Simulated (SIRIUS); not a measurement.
Write the native input for SIRIUS 7.12.0 that does the following.

- Task: single point
- Functional: PBEsol
- Potentials or basis: all-electron FP-LAPW
- Cutoff: 192 eV
- Basis: apw+lo standard
- k mesh: 11 × 11 × 11
- Occupations: fermi-dirac, width 0.05 eV
- Spin: no spin polarisation
- Muffin tin radii: Ir 2.45, Ru 2.36 bohr
- Basis cutoff (gk_cutoff): 3.76 1/bohr
- Cutoff of density and potential (pw_cutoff): 20 1/bohr
- lmax of the basis: 11
- lmax of density and potential: 8
- Valence relativity: iora
- Core states: Ir 1s2s2p3s3p3d4s4p4d, Ru 1s2s2p3s3p3d
- Local orbitals (radial functions): Ir 17, Ru 13
- Reference energy of the basis: 0.48 Ha
- Smallest sphere radius times basis cutoff: 8.87
- Start of the SCF: LDA density

Crystal: IrRu.

```
Ir Ru
1.0
     1.34814    0.77835    4.42578
    -1.34814    0.77835    4.42578
     0.00000   -1.55670    4.42578
Ir Ru
1 1
Direct
  0.00000 0.00000 0.00000
  0.50000 0.50000 0.50000
```

The cell comes from a database or a generator and needn't be the stable form of this composition.

The input as run:

sirius.json

```json
{
  "control": {
    "processing_unit": "cpu",
    "std_evp_solver_name": "lapack",
    "gen_evp_solver_name": "lapack",
    "verbosity": 2,
    "print_forces": true,
    "ortho_rf": true,
    "use_second_variation": true,
    "rmt_max": 3.0,
    "num_bands_to_print": 24,
    "save_wf": true
  },
  "parameters": {
    "electronic_structure_method": "full_potential_lapwlo",
    "xc_functionals": ["XC_GGA_X_PBE_SOL", "XC_GGA_C_PBE_SOL"],
    "core_relativity": "dirac",
    "valence_relativity": "iora",
    "num_fv_states": 35,
    "smearing": "fermi_dirac",
    "smearing_width": 0.0018374661,
    "pw_cutoff": 20,
    "gk_cutoff": 3.76,
    "lmax_apw": 11,
    "lmax_rho": 8,
    "lmax_pot": 8,
    "num_mag_dims": 0,
    "auto_rmt": 0,
    "ngridk": [11, 11, 11],
    "shiftk": [0, 0, 0],
    "num_dft_iter": 80,
    "energy_tol": 1e-07,
    "density_tol": 1e-05,
    "use_symmetry": true
  },
  "settings": {"tol_ne": 1e-10},
  "iterative_solver": {"type": "exact"},
  "mixer": {"type": "anderson", "beta": 0.5, "max_history": 8},
  "unit_cell": {
    "lattice_vectors": [
      [2.5476208735, 1.4708695971, 8.3635170591],
      [-2.5476208735, 1.4708695971, 8.3635170591],
      [0.0, -2.9417391942, 8.3635170591]
    ],
    "atom_types": ["Ir", "Ru"],
    "atom_files": {"Ir": "Ir.json", "Ru": "Ru.json"},
    "atoms": {"Ir": [[0.0, 0.0, 0.0]], "Ru": [[0.5, 0.5, 0.5]]}
  }
}
```

Ir.json

```json
{
  "name": "iridium",
  "symbol": "Ir",
  "number": 77,
  "mass": 192.217,
  "rmin": 1e-06,
  "rmt": 2.45,
  "nrmt": 800,
  "rinf": 13.6,
  "core": "1s2s2p3s3p3d4s4p4d",
  "valence": [
    {"basis": [{"enu": 0.28, "dme": 0, "n": 0, "auto": 0}, {"enu": 0.28, "dme": 1, "n": 0, "auto": 0}]},
    {"l": 0, "n": 1, "basis": [{"enu": 0.38, "dme": 0, "n": 0, "auto": 0}]},
    {"l": 1, "n": 2, "basis": [{"enu": 0.38, "dme": 0, "n": 0, "auto": 0}]},
    {"l": 2, "n": 3, "basis": [{"enu": 0.38, "dme": 0, "n": 0, "auto": 0}]},
    {"l": 3, "n": 4, "basis": [{"enu": 0.38, "dme": 0, "n": 0, "auto": 0}]},
    {"l": 4, "n": 5, "basis": [{"enu": 0.38, "dme": 0, "n": 0, "auto": 0}]}
  ],
  "lo": [
    {"l": 0, "basis": [{"enu": 0.38, "dme": 0, "n": 0, "auto": 0}, {"enu": 0.38, "dme": 1, "n": 0, "auto": 0}]},
    {
      "l": 0,
      "basis": [{"enu": -2.9741, "dme": 0, "n": 5, "auto": 1}, {"enu": -2.9741, "dme": 1, "n": 5, "auto": 1}]
    },
    {
      "l": 0,
      "basis": [{"enu": -2.9741, "dme": 1, "n": 5, "auto": 1}, {"enu": 0.38, "dme": 0, "n": 0, "auto": 0}]
    },
    {"l": 0, "basis": [{"enu": 0.38, "dme": 0, "n": 0, "auto": 0}, {"enu": 3.0456, "dme": 0, "n": 0, "auto": 0}]},
    {"l": 1, "basis": [{"enu": 0.38, "dme": 0, "n": 0, "auto": 0}, {"enu": 0.38, "dme": 1, "n": 0, "auto": 0}]},
    {
      "l": 1,
      "basis": [{"enu": -1.3921, "dme": 0, "n": 5, "auto": 1}, {"enu": -1.3921, "dme": 1, "n": 5, "auto": 1}]
    },
    {
      "l": 1,
      "basis": [{"enu": -1.3921, "dme": 1, "n": 5, "auto": 1}, {"enu": 0.38, "dme": 0, "n": 0, "auto": 0}]
    },
    {"l": 1, "basis": [{"enu": 0.38, "dme": 0, "n": 0, "auto": 0}, {"enu": 3.4454, "dme": 0, "n": 0, "auto": 0}]},
    {"l": 2, "basis": [{"enu": 0.38, "dme": 0, "n": 0, "auto": 0}, {"enu": 0.38, "dme": 1, "n": 0, "auto": 0}]},
    {"l": 2, "basis": [{"enu": 0.38, "dme": 1, "n": 0, "auto": 0}, {"enu": 0.38, "dme": 2, "n": 0, "auto": 0}]},
    {"l": 2, "basis": [{"enu": 0.38, "dme": 0, "n": 0, "auto": 0}, {"enu": 2.9789, "dme": 0, "n": 0, "auto": 0}]},
    {"l": 3, "basis": [{"enu": 0.38, "dme": 0, "n": 0, "auto": 0}, {"enu": 0.38, "dme": 1, "n": 0, "auto": 0}]},
    {
      "l": 3,
      "basis": [{"enu": -1.6896, "dme": 0, "n": 4, "auto": 1}, {"enu": -1.6896, "dme": 1, "n": 4, "auto": 1}]
    },
    {
      "l": 3,
      "basis": [{"enu": -1.6896, "dme": 1, "n": 4, "auto": 1}, {"enu": 0.38, "dme": 0, "n": 0, "auto": 0}]
    },
    {"l": 3, "basis": [{"enu": 0.38, "dme": 0, "n": 0, "auto": 0}, {"enu": 4.2451, "dme": 0, "n": 0, "auto": 0}]},
    {"l": 4, "basis": [{"enu": 0.38, "dme": 0, "n": 0, "auto": 0}, {"enu": 0.38, "dme": 1, "n": 0, "auto": 0}]},
    {"l": 4, "basis": [{"enu": 0.38, "dme": 0, "n": 0, "auto": 0}, {"enu": 3.5787, "dme": 0, "n": 0, "auto": 0}]}
  ],
  "free_atom": [... radial grid and density of the free atom, the start of the SCF ...]
}
```

Ru.json

```json
{
  "name": "ruthenium",
  "symbol": "Ru",
  "number": 44,
  "mass": 101.07,
  "rmin": 1e-06,
  "rmt": 2.36,
  "nrmt": 800,
  "rinf": 16.17,
  "core": "1s2s2p3s3p3d",
  "valence": [
    {"basis": [{"enu": 0.28, "dme": 0, "n": 0, "auto": 0}, {"enu": 0.28, "dme": 1, "n": 0, "auto": 0}]},
    {"l": 0, "n": 1, "basis": [{"enu": 0.38, "dme": 0, "n": 0, "auto": 0}]},
    {"l": 1, "n": 2, "basis": [{"enu": 0.38, "dme": 0, "n": 0, "auto": 0}]},
    {"l": 2, "n": 3, "basis": [{"enu": 0.38, "dme": 0, "n": 0, "auto": 0}]},
    {"l": 3, "n": 4, "basis": [{"enu": 0.38, "dme": 0, "n": 0, "auto": 0}]}
  ],
  "lo": [
    {"l": 0, "basis": [{"enu": 0.38, "dme": 0, "n": 0, "auto": 0}, {"enu": 0.38, "dme": 1, "n": 0, "auto": 0}]},
    {
      "l": 0,
      "basis": [{"enu": -2.2555, "dme": 0, "n": 4, "auto": 1}, {"enu": -2.2555, "dme": 1, "n": 4, "auto": 1}]
    },
    {
      "l": 0,
      "basis": [{"enu": -2.2555, "dme": 1, "n": 4, "auto": 1}, {"enu": 0.38, "dme": 0, "n": 0, "auto": 0}]
    },
    {"l": 0, "basis": [{"enu": 0.38, "dme": 0, "n": 0, "auto": 0}, {"enu": 3.2527, "dme": 0, "n": 0, "auto": 0}]},
    {"l": 1, "basis": [{"enu": 0.38, "dme": 0, "n": 0, "auto": 0}, {"enu": 0.38, "dme": 1, "n": 0, "auto": 0}]},
    {
      "l": 1,
      "basis": [{"enu": -1.1622, "dme": 0, "n": 4, "auto": 1}, {"enu": -1.1622, "dme": 1, "n": 4, "auto": 1}]
    },
    {
      "l": 1,
      "basis": [{"enu": -1.1622, "dme": 1, "n": 4, "auto": 1}, {"enu": 0.38, "dme": 0, "n": 0, "auto": 0}]
    },
    {"l": 1, "basis": [{"enu": 0.38, "dme": 0, "n": 0, "auto": 0}, {"enu": 3.6836, "dme": 0, "n": 0, "auto": 0}]},
    {"l": 2, "basis": [{"enu": 0.38, "dme": 0, "n": 0, "auto": 0}, {"enu": 0.38, "dme": 1, "n": 0, "auto": 0}]},
    {"l": 2, "basis": [{"enu": 0.38, "dme": 1, "n": 0, "auto": 0}, {"enu": 0.38, "dme": 2, "n": 0, "auto": 0}]},
    {"l": 2, "basis": [{"enu": 0.38, "dme": 0, "n": 0, "auto": 0}, {"enu": 3.1809, "dme": 0, "n": 0, "auto": 0}]},
    {"l": 3, "basis": [{"enu": 0.38, "dme": 0, "n": 0, "auto": 0}, {"enu": 0.38, "dme": 1, "n": 0, "auto": 0}]},
    {"l": 3, "basis": [{"enu": 0.38, "dme": 0, "n": 0, "auto": 0}, {"enu": 3.5041, "dme": 0, "n": 0, "auto": 0}]}
  ],
  "free_atom": [... radial grid and density of the free atom, the start of the SCF ...]
}
```

sirius_start.json

```json
{
  "control": {
    "processing_unit": "cpu",
    "std_evp_solver_name": "lapack",
    "gen_evp_solver_name": "lapack",
    "verbosity": 1,
    "print_forces": false,
    "ortho_rf": true,
    "use_second_variation": true,
    "rmt_max": 3.0,
    "num_bands_to_print": 24,
    "save_wf": false
  },
  "parameters": {
    "electronic_structure_method": "full_potential_lapwlo",
    "xc_functionals": ["XC_LDA_X", "XC_LDA_C_PW"],
    "core_relativity": "dirac",
    "valence_relativity": "iora",
    "num_fv_states": 35,
    "smearing": "fermi_dirac",
    "smearing_width": 0.0055123983,
    "pw_cutoff": 20,
    "gk_cutoff": 3.0,
    "lmax_apw": 11,
    "lmax_rho": 8,
    "lmax_pot": 8,
    "num_mag_dims": 0,
    "auto_rmt": 0,
    "ngridk": [4, 4, 4],
    "shiftk": [0, 0, 0],
    "num_dft_iter": 30,
    "energy_tol": 0.01,
    "density_tol": 0.05,
    "use_symmetry": true
  },
  "settings": {"tol_ne": 1e-10},
  "iterative_solver": {"type": "exact"},
  "mixer": {"type": "anderson", "beta": 0.5, "max_history": 8},
  "unit_cell": {
    "lattice_vectors": [
      [2.5476208735, 1.4708695971, 8.3635170591],
      [-2.5476208735, 1.4708695971, 8.3635170591],
      [0.0, -2.9417391942, 8.3635170591]
    ],
    "atom_types": ["Ir", "Ru"],
    "atom_files": {"Ir": "Ir.json", "Ru": "Ru.json"},
    "atoms": {"Ir": [[0.0, 0.0, 0.0]], "Ru": [[0.5, 0.5, 0.5]]}
  }
}
```

Potentials or basis: all-electron FP-LAPW, apw+lo standard.

Run with:

```sh
$ OMP_NUM_THREADS=1 sirius.scf --input=sirius_start.json --output=start.json
$ OMP_NUM_THREADS=1 sirius.scf --input=sirius.json --output=output.json --task=1
```

Results of the run:

The band gap on the k mesh is none (metal or under the smearing width) and the all electrons inside the program's atomic spheres are Ir 75.36; Ru 42.26 (radii Ir 2.45, Ru 2.36 bohr).

Run time: 3.8 min on 1 thread of Arm Neoverse V1, on a shared host, peak memory 0.81 GiB.
